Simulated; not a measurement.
# BiS: a listed cell, distorted in several ways

Aim: see how energy, forces, stress and gap of BiS answer to random distortions, distortions that keep the symmetry. Nothing is relaxed unless a step says so.

Program: an electronic-structure code. Level of theory: DFT PBE, scalar-relativistic, plane waves, PAW. These are calculated values, not measurements.

## (1) Starting point

It takes space group C2/m (No. 12, monoclinic). The conventional cell has a = 5.694 Å, b = 5.609 Å, c = 11.050 Å, α = 90.00°, β = 98.63°, γ = 90.00°. Bi (site symmetry m) is surrounded by 5 S at 2.71 to 3.07 Å. Around S (site symmetry m) lie 5 Bi at 2.71 to 3.07 Å.

Structure file:

```cif
data_structure
_symmetry_space_group_name_H-M 'C2/m'
_symmetry_Int_Tables_number 12
_cell_length_a 5.6942
_cell_length_b 5.6090
_cell_length_c 11.0504
_cell_angle_alpha 90.000
_cell_angle_beta 98.631
_cell_angle_gamma 90.000
_cell_volume 348.94
loop_
_atom_site_label
_atom_site_type_symbol
_atom_site_symmetry_multiplicity
_atom_site_Wyckoff_symbol
_atom_site_fract_x
_atom_site_fract_y
_atom_site_fract_z
_atom_site_occupancy
Bi1 Bi 4 i 0.68917 0.50000 0.34271 1
S1 S 4 i 0.23361 0.50000 0.38560 1
```

The structure comes from the Materials Project (structure only).

## (2) A distortion that keeps the symmetry

What differs from the listed cell: strain xx, yy, zz, yz, xz, xy = -0.6, +1.6, +0.1, +0.0, +2.0, +0.0 %; atoms moved by 0.25 Å root mean square, at most 0.30 Å.

Input file input.yaml:

```yaml
crystal:
  lattice:
    - [2.828943451, -2.8497808882, 0.05694216]
    - [2.828943451, 2.8497808882, 0.05694216]
    - [-1.4292025289, 0.0, 10.904082013]
  atoms:
    - { symbol: Bi, position: [0.1699109881, 0.1699109881, 0.3154345461] }
    - { symbol: Bi, position: [0.8300890119, 0.8300890119, 0.6845654539] }
    - { symbol: S, position: [0.7611779006, 0.7611779006, 0.3796511772] }
    - { symbol: S, position: [0.2388220994, 0.2388220994, 0.6203488228] }
basis:
  ecutwfc: 420
kpoints:
  mp_grid: { grid: [10, 10, 4] }
hamiltonian:
  xc: pbe
scf:
  occupations: { method: gaussian, width: 0.1 }
output:
  forces: true
  stress: true
  eigenvalues: true
```

Command:

```console
> dft run input.yaml --threads 1 --pin off --max-ram 1331MiB --backend cpu --events-out ev --progress --plain --runs-dir out
```

Standard output, shortened:

```text
Warning: RAYON_NUM_THREADS=1 ignored (pool sized by the plan → 1); use --threads N
[...]
Pseudopotentials: kind: paw
Pseudopotential: Bi, paw, valence charge 15, recommended cutoff 420 eV (normal), Bi.paw
Pseudopotential: S, paw, valence charge 6, recommended cutoff 420 eV (normal), S.paw
Functional definition: PBE
[...]
Crystal: 4 atoms, lattice volume = 176.278 Å³
Basis set: ecut = 420 eV, 3459 PW (Γ), exchange–correlation on 54×54×150 points (8 copies of the dense FFT grid, shifted against one another)
Bands: 26, of which v1, the nominal top of the filled ones, is band 21 counted from 1 (20 counted from 0)
Symmetry: 4 space group operations
Space group: C2/m (ITA 12), of the structure as read, at distance tolerance 5.6e-5 Å
k-points: 117 of 400
[...]
SCF iter   1: F=—  HF=-26596.922064 eV  |F-HF|=—  |Δ(HF+E_count)|=         —  Δρ=3.81e-3  dr2=3.10e-2  ethr=1.77e-3  ⟨swp⟩=6.8  Hψ=15233  notcnv=0
[...]
SCF iter   7: F=-26596.915694 eV  HF=-26596.915694 eV  |F-HF|=9.32e-9  |Δ(HF+E_count)|=   2.20e-7  Δρ=3.94e-6  dr2=2.57e-8  ethr=2.38e-10  ⟨swp⟩=8.8  Hψ=16356  notcnv=0
[...]
SCF converged after 7 iterations
Free energy (F): -26596.915694 eV
[...]
E sigma→0 (E₀):  -26596.913526 eV
Entropy (-TS):   -0.004337 eV (-1.084 meV/atom)
Fermi energy:    4.022630 eV
[...]
--- Forces (eV/Å), atoms counted from 1 ---
  atom   1  Bi     0.53429774     0.00000000     0.57179288
  atom   2  Bi    -0.53429774     0.00000000    -0.57179288
  atom   3  S     -0.79521568     0.00000000    -0.09078306
  atom   4  S      0.79521568     0.00000000     0.09078306
[...]
--- Stress (GPa, compression-positive) ---
        2.461451       0.000000      -0.011417
        0.000000      -2.300125       0.000000
       -0.011416       0.000000      -1.927061
  P = ⅓ Tr σ = -0.5886 GPa (-5.886 kbar)
--- Band table (eV; the first three rows and the last of 117) ---
  k-point 0: bands = ["-19.3681", "-19.3676", "-19.3665", "-19.3652", "-19.2591", "-19.2577", "-19.2413", "-19.2389", "-19.2135", "-19.2116", "-10.5143", "-9.9751", "-5.2734", "-4.9213", "-0.1364", "0.0807", "0.5200", "0.5980", "1.0651", "2.2589", "3.3797", "4.6485", "5.6779", "6.1631", [...]
[...]
```

Wall time 50 s (1 thread of an x86-64 CPU, shared host); peak memory 0.68 GiB.

## (3) A random distortion, cell strained

Against the listed cell: strain xx, yy, zz, yz, xz, xy = -0.6, -1.3, -0.5, -0.1, -0.4, +0.1 %; atoms moved by 0.03 Å root mean square, at most 0.04 Å.

Input file input.yaml:

```yaml
crystal:
  lattice:
    - [2.8274082078, -2.7661756452, -0.0096041898]
    - [2.8314467108, 2.7702754807, -0.0145962282]
    - [-1.6944212652, -0.0109174213, 10.8811476434]
  atoms:
    - { symbol: Bi, position: [0.1981922986, 0.184029427, 0.3417460912] }
    - { symbol: Bi, position: [0.8046509609, 0.8139680766, 0.659214987] }
    - { symbol: S, position: [0.7328679437, 0.732222556, 0.3842760346] }
    - { symbol: S, position: [0.264287014, 0.2697817232, 0.6147628872] }
basis:
  ecutwfc: 420
kpoints:
  mp_grid: { grid: [10, 10, 4] }
hamiltonian:
  xc: pbe
scf:
  occupations: { method: gaussian, width: 0.1 }
output:
  forces: true
  stress: true
  eigenvalues: true
  populations: true
```

Command:

```console
> dft run input.yaml --threads 1 --pin off --max-ram 1331MiB --backend cpu --events-out ev --progress --plain --runs-dir out
```

Standard output, shortened:

```text
Warning: RAYON_NUM_THREADS=1 ignored (pool sized by the plan → 1); use --threads N
[...]
[... 4 set-up lines as earlier in the session ...]
[...]
Crystal: 4 atoms, lattice volume = 170.339 Å³
Basis set: ecut = 420 eV, 3351 PW (Γ), exchange–correlation on 54×54×150 points (8 copies of the dense FFT grid, shifted against one another)
Bands: 26, of which v1, the nominal top of the filled ones, is band 21 counted from 1 (20 counted from 0)
Symmetry: 1 space group operations
Space group: P1 (ITA 1), of the structure as read, at distance tolerance 5.5e-5 Å
k-points: 204 of 400 (time reversal used)
[...]
SCF converged after 7 iterations
Free energy (F): -26597.245653 eV
[...]
E sigma→0 (E₀):  -26597.240284 eV
Entropy (-TS):   -0.010739 eV (-2.685 meV/atom)
Fermi energy:    4.573391 eV
[...]
--- Forces (eV/Å), atoms counted from 1 ---
  atom   1  Bi     0.02623299     0.05444016    -0.04013005
  atom   2  Bi    -0.02682525    -0.00537629     0.02251715
  atom   3  S     -0.08975093    -0.02436965     0.02392428
  atom   4  S      0.09034499    -0.02469013    -0.00631282
[...]
--- Stress (GPa, compression-positive) ---
        0.706008       0.006519       0.122412
        0.006519       1.909602      -0.098678
        0.122412      -0.098678       0.042360
  P = ⅓ Tr σ = 0.8860 GPa (8.860 kbar)
--- Band table (eV; the first three rows and the last of 204) ---
[... band rows left out ...]
[...]
--- Löwdin populations: 4 sites ---
  site symbol       q [e]
     0     Bi     14.5266
     1     Bi     14.5384
     2      S      6.3849
     3      S      6.3803
  spilling = 0.004042 (of n_electrons = 42.000000)
```

It took 2.5 min on 1 thread of an x86-64 CPU, shared host; peak memory 0.89 GiB.

Site by site:

| atom | Löwdin electrons |
| --- | --- |
| Bi1 | 14.53 |
| Bi2 | 14.54 |
| S3 | 6.38 |
| S4 | 6.38 |

The Löwdin counts miss 0.17 of the 42 electrons, which the atomic orbitals do not span, so they are no charges.

Sizes of the forces (eV/Å): Bi1 0.07, Bi2 0.04, S3 0.10, S4 0.09.

## (4) A distortion that keeps the symmetry

The change: strain xx, yy, zz, yz, xz, xy = +1.1, +0.3, -2.3, +0.0, +0.3, +0.0 %; atoms moved by 0.15 Å root mean square, at most 0.16 Å.

Input file input.yaml:

```yaml
crystal:
  lattice:
    - [2.8775435845, -2.813630677, 0.008882977]
    - [2.8775435845, 2.813630677, 0.008882977]
    - [-1.6419273704, 0.0, 10.6684480977]
  atoms:
    - { symbol: Bi, position: [0.1823068835, 0.1823068835, 0.3562425024] }
    - { symbol: Bi, position: [0.8176931165, 0.8176931165, 0.6437574976] }
    - { symbol: S, position: [0.7529062502, 0.7529062502, 0.3949491334] }
    - { symbol: S, position: [0.2470937498, 0.2470937498, 0.6050508666] }
basis:
  ecutwfc: 420
kpoints:
  mp_grid: { grid: [10, 10, 4] }
hamiltonian:
  xc: pbe
scf:
  occupations: { method: gaussian, width: 0.1 }
output:
  forces: true
  stress: true
  eigenvalues: true
  populations: true
```

Command:

```console
> dft run input.yaml --threads 1 --pin off --max-ram 1331MiB --backend cpu --events-out ev --progress --plain --runs-dir out
```

Standard output, shortened:

```text
Warning: RAYON_NUM_THREADS=1 ignored (pool sized by the plan → 1); use --threads N
[...]
[... 4 set-up lines as earlier in the session ...]
[...]
Crystal: 4 atoms, lattice volume = 172.833 Å³
Basis set: ecut = 420 eV, 3399 PW (Γ), exchange–correlation on 54×54×150 points (8 copies of the dense FFT grid, shifted against one another)
Bands: 26, of which v1, the nominal top of the filled ones, is band 21 counted from 1 (20 counted from 0)
[... 2 set-up lines as earlier in the session ...]
k-points: 117 of 400
[...]
SCF iter   1: F=—  HF=-26596.919566 eV  |F-HF|=—  |Δ(HF+E_count)|=         —  Δρ=2.77e-3  dr2=2.63e-2  ethr=1.77e-3  ⟨swp⟩=6.9  Hψ=14981  notcnv=0
[...]
SCF converged after 7 iterations
Free energy (F): -26596.917049 eV
[...]
E sigma→0 (E₀):  -26596.911576 eV
Entropy (-TS):   -0.010947 eV (-2.737 meV/atom)
Fermi energy:    4.629743 eV
[...]
--- Forces (eV/Å), atoms counted from 1 ---
  atom   1  Bi     0.91417406     0.00000000    -1.12745177
  atom   2  Bi    -0.91417406     0.00000000     1.12745177
  atom   3  S     -0.91116221     0.00000000    -0.81867204
  atom   4  S      0.91116221    -0.00000000     0.81867204
[...]
--- Stress (GPa, compression-positive) ---
        4.723399       0.000000      -0.691694
        0.000000       2.820649      -0.000000
       -0.691697      -0.000000       4.885759
  P = ⅓ Tr σ = 4.1433 GPa (41.433 kbar)
--- Band table (eV; the first three rows and the last of 117) ---
[... band rows left out ...]
[...]
--- Löwdin populations: 4 sites ---
  site symbol       q [e]
     0     Bi     14.5479
     1     Bi     14.5479
     2      S      6.3503
     3      S      6.3503
  spilling = 0.004847 (of n_electrons = 42.000000)
```

Run time: 67 s. Hardware: 1 thread of an x86-64 CPU, shared host; peak memory 0.64 GiB.

Per atom:

| atom | Löwdin electrons |
| --- | --- |
| Bi1 | 14.55 |
| Bi2 | 14.55 |
| S3 | 6.35 |
| S4 | 6.35 |

The Löwdin counts miss 0.20 of the 42 electrons, which the atomic orbitals do not span, so they are no charges.

## (5) Results

```
step                                  case  energy (meV/atom)  pressure (GPa)  largest force (eV/Å)  gap on the mesh (eV)
   2  a distortion that keeps the symmetry               +0.0            -0.6                  0.80                  0.00
   3    a random distortion, cell strained              -81.7             0.9                  0.10                  0.00
   4  a distortion that keeps the symmetry               +0.5             4.1                  1.45                  0.00
```

Energies are counted from step 2, with the smearing taken to zero. A gap of 0.00 means none on the mesh at this level.

What this shows: Among the distorted cells of the listed formula and level the largest force, 1.45 eV/Å, comes in step 4, shared by 2 atoms. The distorted cells of the listed formula and level show no gap on the mesh. Spin-orbit coupling is left out for Bi.
